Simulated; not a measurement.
# CH₅BrFGaOSi: single points with varied inputs

Aim: run CH₅BrFGaOSi under a spread of inputs, and see what each costs and gives.

The runs use an electronic-structure code, Gaussian basis; the settings change from run to run.

## 1. The relaxed structure

The structure was relaxed beforehand with PBE0-D4 in a triple-zeta def2 set.

SMILES `FC([SiH3])[O][GaH][Br]`, 11 atoms, charge 0, spin multiplicity 1.

Atoms are counted from 1 here; the program's logs count them from 0.

Bond lengths: F1–C2 1.510 Å, C2–Si3 1.918 Å, C2–O4 1.343 Å, C2–H7 1.099 Å, Si3–H8 1.481 Å, Si3–H9 1.484 Å, Si3–H10 1.485 Å, O4–Ga5 1.852 Å, Ga5–Br6 2.284 Å, Ga5–H11 1.546 Å. Angles: F1–C2–Si3 106.2°, F1–C2–O4 104.0°, F1–C2–H7 101.6°, Si3–C2–O4 114.8°, Si3–C2–H7 115.0°, O4–C2–H7 113.4°, C2–Si3–H8 108.1°, C2–Si3–H9 106.7°, C2–Si3–H10 109.5°, H8–Si3–H9 111.2°, H8–Si3–H10 111.4°, H9–Si3–H10 109.9°, C2–O4–Ga5 103.6°, O4–Ga5–Br6 113.3°, O4–Ga5–H11 121.2°, Br6–Ga5–H11 123.1°.

## 2. B3LYP5/def2-SVP

File in.yaml:

```yaml
crystal:
  periodic: [false, false, false]
  atoms:
    - {symbol: F, position_ang: [-1.247043, -0.418514, 0.520402]}
    - {symbol: C, position_ang: [0.044092, -0.826394, -0.147645]}
    - {symbol: Si, position_ang: [1.452884, -0.286158, 1.036582]}
    - {symbol: O, position_ang: [0.019179, -0.181089, -1.325392]}
    - {symbol: Ga, position_ang: [-1.543781, 0.808853, -1.246195]}
    - {symbol: Br, position_ang: [-1.216280, 2.958587, -0.546342]}
    - {symbol: H, position_ang: [-0.090665, -1.912668, -0.243090]}
    - {symbol: H, position_ang: [1.375177, 1.183150, 1.202112]}
    - {symbol: H, position_ang: [2.728418, -0.686418, 0.392574]}
    - {symbol: H, position_ang: [1.301493, -0.985564, 2.337755]}
    - {symbol: H, position_ang: [-2.823475, 0.346203, -1.980762]}
basis:
  gaussian: {orbitals: def2-SVP}
hamiltonian: {xc: {name: B3LYP5}}
```

Launch:

```
$ dft run in.yaml --threads 2 --pin off --events-out ev --progress --plain --max-ram 22528MiB --backend cpu
```

What it wrote:

```text
Functional definition: B3LYP5
  name "B3LYP5"
  cite "Stephens, Devlin, Chabalowski & Frisch, J. Phys. Chem. 98, 11623 (1994) doi:10.1021/j100096a001"
  cite "Becke, Phys. Rev. A 38, 3098 (1988) doi:10.1103/PhysRevA.38.3098"
  cite "Lee, Yang & Parr, Phys. Rev. B 37, 785 (1988) doi:10.1103/PhysRevB.37.785"
  cite "Vosko, Wilk & Nusair, Can. J. Phys. 58, 1200 (1980) doi:10.1139/p80-159"
  parameter a0 = 0.2
  parameter ax = 0.72
  parameter ac = 0.81
  exchange = (1 - a0 - ax)*slater_x + ax*b88_x + a0*exact_x
  correlation = (1 - ac)*vwn5_c + ac*lyp_c
1450 factors; integrals over basis functions are off by at most 1.2e-3 eV
mean field evaluation 1: about -136150.3042 eV, gradient 5.2e1 eV
mean field evaluation 2: about -136138.7406 eV, gradient 9.5e1 eV
mean field evaluation 4: about -136154.8959 eV, gradient 6.6e0 eV
mean field evaluation 8: about -136155.0222 eV, gradient 6.3e-1 eV
mean field evaluation 16: about -136155.0229 eV, gradient 1.3e-4 eV
mean field -136155.02288939 eV, -5003.6048019957 hartree, gradient 3.8e-5 eV, S^2 0.000000; 0 other end points of the search recorded, 0 dependent functions left out
reference -136155.02318757 eV, -5003.6048129537 hartree; 54, 54 occupied and 95, 95 virtual orbitals, 1450 factors
Total energy: -136155.02318757 eV, -5003.6048129537 hartree
```

Run time: 4.1 s. Hardware: 2 threads of AMD EPYC 7R13, shared host; peak memory 0.53 GiB.

## 3. wB97X/6-31G

This run has multiplicity 3, a point charge of -1.00 e beside it, the search for lower states set to off.

in.yaml, as its differences from that of step 2:

```diff
@@ -15,3 +15,5 @@
 basis:
-  gaussian: {orbitals: def2-SVP}
-hamiltonian: {xc: {name: B3LYP5}}
+  gaussian: {orbitals: 6-31G, point_charges: [{charge: -1.00, position_ang: [6.608, 0.376, 0.237]}]}
+magnetization: {spin_polarized: true, initial_magnetization: 2}
+hamiltonian: {xc: {name: wB97X}}
+scf: {lower_state_search: off}
```

Launched as before.

What it wrote:

```text
Functional definition: wB97X
  name "wB97X"
  cite "Chai & Head-Gordon, J. Chem. Phys. 128, 084106 (2008) doi:10.1063/1.2834918"
  cite "Becke, J. Chem. Phys. 107, 8554 (1997) doi:10.1063/1.475007"
  parameter omega = 0.3/bohr
  parameter cx = 0.157706
  parameter cx1 = 0.726479
  parameter cx2 = 1.04760
  parameter cx3 = -5.70635
  parameter cx4 = 13.2794
  parameter css1 = -4.33879
  parameter css2 = 18.2308
  parameter css3 = -31.7430
  parameter css4 = 17.2901
  parameter cos1 = 2.37031
  parameter cos2 = -11.3995
  parameter cos3 = 6.58405
  parameter cos4 = -3.78132
  # The coefficients of nought are those of the uniform gas.
  exchange = spin_sum(e_x_unif_sr(omega)*poly(b97_u_x, 1 - cx, cx1, cx2, cx3, cx4)) + cx*exact_x_sr(omega)
      + exact_x_lr(omega)
  correlation = spin_sum(e_c_pw_same_spin*poly(b97_u_same, 1, css1, css2, css3, css4))
      + integral(e_c_pw_opposite_spin*poly(b97_u_opposite, 1, cos1, cos2, cos3, cos4))
these checks for a lower state are left out or cut short: stability, starts, cluster_reference, orbital_swaps, neighbouring_geometries, increment
1098 factors; integrals over basis functions are off by at most 5.7e-4 eV
355 factors; integrals over basis functions are off by at most 3.2e-6 eV
mean field evaluation 1: about -136152.9224 eV, gradient 3.2e1 eV
mean field evaluation 2: about -136150.9613 eV, gradient 4.4e1 eV
mean field evaluation 4: about -136157.9576 eV, gradient 4.2e0 eV
mean field evaluation 8: about -136158.2635 eV, gradient 7.8e-1 eV
mean field evaluation 16: about -136158.4453 eV, gradient 1.5e-1 eV
mean field evaluation 32: about -136158.4514 eV, gradient 1.1e-3 eV
mean field -136158.45140192 eV, -5003.7307975074 hartree, gradient 6.6e-6 eV, S^2 2.005424; 0 other end points of the search recorded, 0 dependent functions left out
reference -136158.45137342 eV, -5003.7307964599 hartree; 55, 53 occupied and 53, 55 virtual orbitals, 1098 factors
Total energy: -136158.45137342 eV, -5003.7307964599 hartree
Checks for a lower state left out: stability, starts, cluster_reference, orbital_swaps, neighbouring_geometries, increment
```

Run time: 16 s. Hardware: 2 threads of AMD EPYC 7R13, shared host; peak memory 0.44 GiB.

⟨S²⟩ 2.005.

## 4. B3LYP/def2-mTZVPP

Set apart from the defaults: charge +1, multiplicity 2, restricted open-shell orbitals, a point charge of 2.00 e beside it.

in.yaml, as its differences from that of step 3:

```diff
@@ -15,5 +15,6 @@
 basis:
-  gaussian: {orbitals: 6-31G, point_charges: [{charge: -1.00, position_ang: [6.608, 0.376, 0.237]}]}
-magnetization: {spin_polarized: true, initial_magnetization: 2}
-hamiltonian: {xc: {name: wB97X}}
-scf: {lower_state_search: off}
+  gaussian: {orbitals: def2-mTZVPP, point_charges: [{charge: 2.00, position_ang: [5.919, 0.517, -0.825]}]}
+total_charge: 1
+magnetization: {spin_polarized: false, initial_magnetization: 1}
+hamiltonian: {xc: {name: B3LYP}}
+output: {forces: true}
```

Launched as before.

What it wrote:

```text
Functional definition: B3LYP
  name "B3LYP"
  cite "Stephens, Devlin, Chabalowski & Frisch, J. Phys. Chem. 98, 11623 (1994) doi:10.1021/j100096a001"
  cite "Becke, Phys. Rev. A 38, 3098 (1988) doi:10.1103/PhysRevA.38.3098"
  cite "Lee, Yang & Parr, Phys. Rev. B 37, 785 (1988) doi:10.1103/PhysRevB.37.785"
  cite "Vosko, Wilk & Nusair, Can. J. Phys. 58, 1200 (1980) doi:10.1139/p80-159"
  parameter a0 = 0.2
  parameter ax = 0.72
  parameter ac = 0.81
  exchange = (1 - a0 - ax)*slater_x + ax*b88_x + a0*exact_x
  correlation = (1 - ac)*vwn_rpa_c + ac*lyp_c
1743 factors; integrals over basis functions are off by at most 1.7e-3 eV
mean field evaluation 1: about -136163.5116 eV, gradient 8.8e1 eV
mean field evaluation 2: about -136163.5169 eV, gradient 8.8e1 eV
mean field evaluation 4: about -136172.5006 eV, gradient 4.5e1 eV
mean field evaluation 8: about -136176.5392 eV, gradient 1.4e1 eV
mean field evaluation 16: about -136177.3282 eV, gradient 4.5e-1 eV
mean field evaluation 32: about -136177.3318 eV, gradient 1.1e-6 eV
mean field evaluation 64: about -136177.3307 eV, gradient 3.7e-5 eV
mean field evaluation 96: about -136177.2759 eV, gradient 3.8e0 eV
mean field -136177.33183832 eV, -5004.4246407476 hartree, gradient 1.1e-6 eV, S^2 0.750000; 8 other end points of the search recorded, 0 dependent functions left out
the calculation of the forces begins
reference -136177.33213470 eV, -5004.4246516391 hartree; 54, 53 occupied and 137, 138 virtual orbitals, 1743 factors
Total energy: -136177.33213470 eV, -5004.4246516391 hartree
Atom 0 at    -1.247043    -0.418514     0.520402 Å, force     0.936127    -0.140432    -0.198861 eV/Å
Atom 1 at     0.044092    -0.826394    -0.147645 Å, force    -1.496573     0.279388    -0.526361 eV/Å
Atom 2 at     1.452884    -0.286158     1.036582 Å, force     0.276172     0.072510     1.477176 eV/Å
Atom 3 at     0.019179    -0.181089    -1.325392 Å, force     1.298106    -0.774584     0.668960 eV/Å
Atom 4 at    -1.543781     0.808853    -1.246195 Å, force    -2.463389     0.268501    -0.751968 eV/Å
Atom 5 at    -1.216280     2.958587    -0.546342 Å, force     0.423026     0.611220     0.279686 eV/Å
Atom 6 at    -0.090665    -1.912668    -0.243090 Å, force     0.287650    -0.246731    -0.073022 eV/Å
Atom 7 at     1.375177     1.183150     1.202112 Å, force    -0.004115    -0.074222    -0.275163 eV/Å
Atom 8 at     2.728418    -0.686418     0.392574 Å, force     0.114658     0.075748    -0.237527 eV/Å
Atom 9 at     1.301493    -0.985564     2.337755 Å, force    -0.002647    -0.000363    -0.319657 eV/Å
Atom 10 at    -2.823475     0.346203    -1.980762 Å, force     0.207107    -0.071325     0.022401 eV/Å
Dipole moment:    -0.294514    -0.593850     0.125269 e Å
```

Wall time 73 s (2 threads of AMD EPYC 7R13, shared host); peak memory 1.2 GiB.

Largest force 2.590 eV/Å.

## 5. PBE/ANO-RCC-VTZP

This run has atoms shaken by 0.08 Å, a grid of angular degree 23, D4 dispersion.

File in.yaml:

```yaml
crystal:
  periodic: [false, false, false]
  atoms:
    - {symbol: F, position_ang: [-1.213206, -0.475319, 0.576504]}
    - {symbol: C, position_ang: [0.107312, -0.806160, -0.085663]}
    - {symbol: Si, position_ang: [1.445981, -0.241680, 0.933028]}
    - {symbol: O, position_ang: [0.144767, -0.246849, -1.471336]}
    - {symbol: Ga, position_ang: [-1.468745, 0.882158, -1.197991]}
    - {symbol: Br, position_ang: [-1.256733, 2.950712, -0.584599]}
    - {symbol: H, position_ang: [-0.078159, -1.853393, -0.086573]}
    - {symbol: H, position_ang: [1.378076, 1.216533, 1.097376]}
    - {symbol: H, position_ang: [2.736876, -0.649204, 0.430315]}
    - {symbol: H, position_ang: [1.358547, -0.951509, 2.282362]}
    - {symbol: H, position_ang: [-2.665667, 0.319079, -1.934984]}
basis:
  gaussian: {orbitals: ANO-RCC-VTZP, final_grid: {core_spheres: 8, valence_spheres: 7, degree: 23}}
hamiltonian: {xc: {name: PBE}, dispersion: d4}
output: {forces: true}
```

Launch:

```
$ dft run in.yaml --threads 2 --pin off --events-out ev --progress --plain --max-ram 22528MiB --backend cuda --devices 0, --max-vram 18GiB
```

What it wrote:

```text
Functional definition: PBE
  name "PBE"
  cite "Perdew, Burke & Ernzerhof, Phys. Rev. Lett. 77, 3865 (1996) doi:10.1103/PhysRevLett.77.3865"
  parent pbe
  parameter kappa = 0.804
  parameter beta = 0.06672455060314922
  exchange = pbe_x(kappa = kappa, mu = beta*pi^2/3)
  correlation = pbe_c(beta = beta)
2132 factors; their error is unknown
mean field evaluation 1: about -137566.7380 eV, gradient 6.5e1 eV
mean field evaluation 2: about -137467.1242 eV, gradient 1.9e2 eV
mean field evaluation 4: about -137573.8241 eV, gradient 1.7e1 eV
mean field evaluation 8: about -137574.2519 eV, gradient 2.1e-1 eV
mean field evaluation 16: about -137574.1870 eV, gradient 3.0e-3 eV
mean field -137574.18701695 eV, -5055.7581217397 hartree, gradient 2.8e-5 eV, S^2 0.000000; 0 other end points of the search recorded, 0 dependent functions left out
the calculation of the forces begins
reference -137574.18709975 eV, -5055.7581247826 hartree; 54, 54 occupied and 226, 226 virtual orbitals, 2132 factors
Total energy: -137574.50741647 eV, -5055.7698962051 hartree
Relativity: scalar
Atom 0 at    -1.213206    -0.475319     0.576504 Å, force    -0.065756     0.913188    -0.246856 eV/Å
Atom 1 at     0.107312    -0.806160    -0.085663 Å, force    -1.679049     0.164806    -3.873154 eV/Å
Atom 2 at     1.445981    -0.241680     0.933028 Å, force     1.564617     0.642093     2.700661 eV/Å
Atom 3 at     0.144767    -0.246849    -1.471336 Å, force    -1.400044    -0.147866     3.408234 eV/Å
Atom 4 at    -1.468745     0.882158    -1.197991 Å, force     0.769612    -2.190524    -1.022116 eV/Å
Atom 5 at    -1.256733     2.950712    -0.584599 Å, force     0.303962     1.695104     0.624845 eV/Å
Atom 6 at    -0.078159    -1.853393    -0.086573 Å, force     0.379119    -1.394419    -0.526116 eV/Å
Atom 7 at     1.378076     1.216533     1.097376 Å, force    -0.036628     0.389948     0.031581 eV/Å
Atom 8 at     2.736876    -0.649204     0.430315 Å, force     0.707290    -0.230929    -0.635781 eV/Å
Atom 9 at     1.358547    -0.951509     2.282362 Å, force    -0.138620     0.305431    -0.335197 eV/Å
Atom 10 at    -2.665667     0.319079    -1.934984 Å, force    -0.404504    -0.146832    -0.126103 eV/Å
Dipole moment:    -0.045238    -0.145625     0.113106 e Å
```

It took 6 s on 1 × H100 (card shared with other runs) with 2 threads of AMD EPYC 7R13, shared host; peak host memory 1.1 GiB.

Largest force 4.225 eV/Å, dipole 0.91 D.

## 6. wPBEh/def2-TZVPP

File in.yaml:

```yaml
crystal:
  periodic: [false, false, false]
  atoms:
    - {symbol: F, position_ang: [-1.247043, -0.418514, 0.520402]}
    - {symbol: C, position_ang: [0.044092, -0.826394, -0.147645]}
    - {symbol: Si, position_ang: [1.452884, -0.286158, 1.036582]}
    - {symbol: O, position_ang: [0.019179, -0.181089, -1.325392]}
    - {symbol: Ga, position_ang: [-1.543781, 0.808853, -1.246195]}
    - {symbol: Br, position_ang: [-1.216280, 2.958587, -0.546342]}
    - {symbol: H, position_ang: [-0.090665, -1.912668, -0.243090]}
    - {symbol: H, position_ang: [1.375177, 1.183150, 1.202112]}
    - {symbol: H, position_ang: [2.728418, -0.686418, 0.392574]}
    - {symbol: H, position_ang: [1.301493, -0.985564, 2.337755]}
    - {symbol: H, position_ang: [-2.823475, 0.346203, -1.980762]}
basis:
  gaussian: {orbitals: def2-TZVPP}
hamiltonian: {xc: {name: wPBEh}}
output: {forces: true}
```

Same command.

What it wrote:

```text
Functional definition: wPBEh
  name "wPBEh"
  cite "Heyd, Scuseria & Ernzerhof, J. Chem. Phys. 118, 8207 (2003) doi:10.1063/1.1564060"
  cite "Krukau, Vydrov, Izmaylov & Scuseria, J. Chem. Phys. 125, 224106 (2006) doi:10.1063/1.2404663"
  cite "Heyd & Scuseria, J. Chem. Phys. 120, 7274 (2004) doi:10.1063/1.1668634"
  cite "Ernzerhof & Perdew, J. Chem. Phys. 109, 3313 (1998) doi:10.1063/1.476928"
  cite "Perdew, Burke & Ernzerhof, Phys. Rev. Lett. 77, 3865 (1996) doi:10.1103/PhysRevLett.77.3865"
  parent pbe
  parameter a = 0.25
  parameter omega = 0.11/bohr
  exchange = wpbe_x - a*pbe_x_sr(omega) + a*exact_x_sr(omega)
  correlation = pbe_c
1899 factors; their error is unknown
129 factors; integrals over basis functions are off by at most 5.7e-7 eV
mean field evaluation 1: about -136159.1162 eV, gradient 5.7e1 eV
mean field evaluation 2: about -136144.8952 eV, gradient 1.0e2 eV
mean field evaluation 4: about -136164.0946 eV, gradient 8.5e0 eV
mean field evaluation 8: about -136164.1867 eV, gradient 1.6e-1 eV
mean field evaluation 16: about -136164.8326 eV, gradient 4.8e-3 eV
mean field -136164.83264545 eV, -5003.9653038819 hartree, gradient 7.2e-5 eV, S^2 0.000000; 0 other end points of the search recorded, 0 dependent functions left out
the calculation of the forces begins
reference -136164.83269381 eV, -5003.9653056591 hartree; 54, 54 occupied and 247, 247 virtual orbitals, 1899 factors
Total energy: -136164.83269381 eV, -5003.9653056591 hartree
Atom 0 at    -1.247043    -0.418514     0.520402 Å, force    -0.056834     0.006883     0.027581 eV/Å
Atom 1 at     0.044092    -0.826394    -0.147645 Å, force     0.062588    -0.076436    -0.014818 eV/Å
Atom 2 at     1.452884    -0.286158     1.036582 Å, force     0.027605    -0.009924     0.017216 eV/Å
Atom 3 at     0.019179    -0.181089    -1.325392 Å, force     0.009105    -0.014476    -0.006956 eV/Å
Atom 4 at    -1.543781     0.808853    -1.246195 Å, force    -0.069176     0.001998    -0.041359 eV/Å
Atom 5 at    -1.216280     2.958587    -0.546342 Å, force    -0.009871     0.044375    -0.000969 eV/Å
Atom 6 at    -0.090665    -1.912668    -0.243090 Å, force     0.005938     0.041655     0.002112 eV/Å
Atom 7 at     1.375177     1.183150     1.202112 Å, force     0.005176    -0.015043     0.001764 eV/Å
Atom 8 at     2.728418    -0.686418     0.392574 Å, force    -0.010056     0.003808     0.009354 eV/Å
Atom 9 at     1.301493    -0.985564     2.337755 Å, force     0.004282     0.007721    -0.011436 eV/Å
Atom 10 at    -2.823475     0.346203    -1.980762 Å, force     0.031242     0.009438     0.017511 eV/Å
Dipole moment:     0.049086    -0.421593     0.036128 e Å
```

Wall time 3.2 s (1 × H100 (card shared with other runs) with 2 threads of AMD EPYC 7R13, shared host); peak host memory 1 GiB.

Largest force 0.100 eV/Å, dipole 2.05 D.

## 7. wB97X-V/def2-TZVPP

Set apart from the defaults: density fitting with cc-pVTZ-jkfit.

in.yaml, as its differences from that of step 6:

```diff
@@ -15,4 +15,4 @@
 basis:
-  gaussian: {orbitals: def2-TZVPP}
-hamiltonian: {xc: {name: wPBEh}}
+  gaussian: {orbitals: def2-TZVPP, fitting: {mean_field: cc-pVTZ-jkfit}}
+hamiltonian: {xc: {name: wB97X-V}}
 output: {forces: true}
```

Launched as before.

What it wrote:

```text
Functional definition: wB97X-V
  name "wB97X-V"
  cite "Mardirossian & Head-Gordon, Phys. Chem. Chem. Phys. 16, 9904 (2014) doi:10.1039/C3CP54374A"
  cite "Becke, J. Chem. Phys. 107, 8554 (1997) doi:10.1063/1.475007"
  cite "Vydrov & Van Voorhis, J. Chem. Phys. 133, 244103 (2010) doi:10.1063/1.3521275"
  parameter omega = 0.3/bohr
  parameter cx = 0.167
  parameter cx1 = 0.603
  parameter cx2 = 1.194
  parameter css0 = 0.556
  parameter css1 = -0.257
  parameter cos0 = 1.219
  parameter cos1 = -1.850
  parameter b = 6.0
  parameter c = 0.01
  exchange = spin_sum(e_x_unif_sr(omega)*poly(b97_u_x, 1 - cx, cx1, cx2)) + cx*exact_x_sr(omega) + exact_x_lr(omega)
  correlation = spin_sum(e_c_pw_same_spin*poly(b97_u_same, css0, css1))
      + integral(e_c_pw_opposite_spin*poly(b97_u_opposite, cos0, cos1)) + vv10(b, c)
922 factors; integrals over basis functions are off by at most 9.9e-1 eV
922 factors; integrals over basis functions are off by at most 2.9e-6 eV
mean field evaluation 1: about -136170.2967 eV, gradient 5.2e1 eV
mean field evaluation 2: about -136169.3867 eV, gradient 6.2e1 eV
mean field evaluation 4: about -136174.6146 eV, gradient 3.2e0 eV
mean field evaluation 8: about -136174.6418 eV, gradient 5.4e-2 eV
mean field evaluation 16: about -136174.6418 eV, gradient 6.6e-5 eV
mean field -136174.64181590 eV, -5004.3257842469 hartree, gradient 6.6e-5 eV, S^2 0.000000; 0 other end points of the search recorded, 0 dependent functions left out
the calculation of the forces begins
reference -136174.64181349 eV, -5004.3257841582 hartree; 54, 54 occupied and 247, 247 virtual orbitals, 922 factors
Total energy: -136174.64181349 eV, -5004.3257841582 hartree
Atom 0 at    -1.247043    -0.418514     0.520402 Å, force    -0.133401     0.077919     0.034478 eV/Å
Atom 1 at     0.044092    -0.826394    -0.147645 Å, force     0.185116    -0.290079     0.289650 eV/Å
Atom 2 at     1.452884    -0.286158     1.036582 Å, force     0.065848     0.021881     0.027522 eV/Å
Atom 3 at     0.019179    -0.181089    -1.325392 Å, force    -0.046244     0.199279    -0.294024 eV/Å
Atom 4 at    -1.543781     0.808853    -1.246195 Å, force    -0.064186     0.026706    -0.031043 eV/Å
Atom 5 at    -1.216280     2.958587    -0.546342 Å, force    -0.007933    -0.071082    -0.017253 eV/Å
Atom 6 at    -0.090665    -1.912668    -0.243090 Å, force    -0.011583     0.012140    -0.019467 eV/Å
Atom 7 at     1.375177     1.183150     1.202112 Å, force    -0.007477    -0.038727    -0.006060 eV/Å
Atom 8 at     2.728418    -0.686418     0.392574 Å, force    -0.040431     0.011501     0.018244 eV/Å
Atom 9 at     1.301493    -0.985564     2.337755 Å, force    -0.008589     0.020595    -0.044474 eV/Å
Atom 10 at    -2.823475     0.346203    -1.980762 Å, force     0.068880     0.029869     0.042427 eV/Å
Dipole moment:     0.064183    -0.445583     0.049127 e Å
```

It took 3.1 s on 1 × H100 (card shared with other runs) with 2 threads of AMD EPYC 7R13, shared host; peak host memory 0.91 GiB.

Largest force 0.450 eV/Å, dipole 2.18 D.

(Part 1 of 2 ends here.)
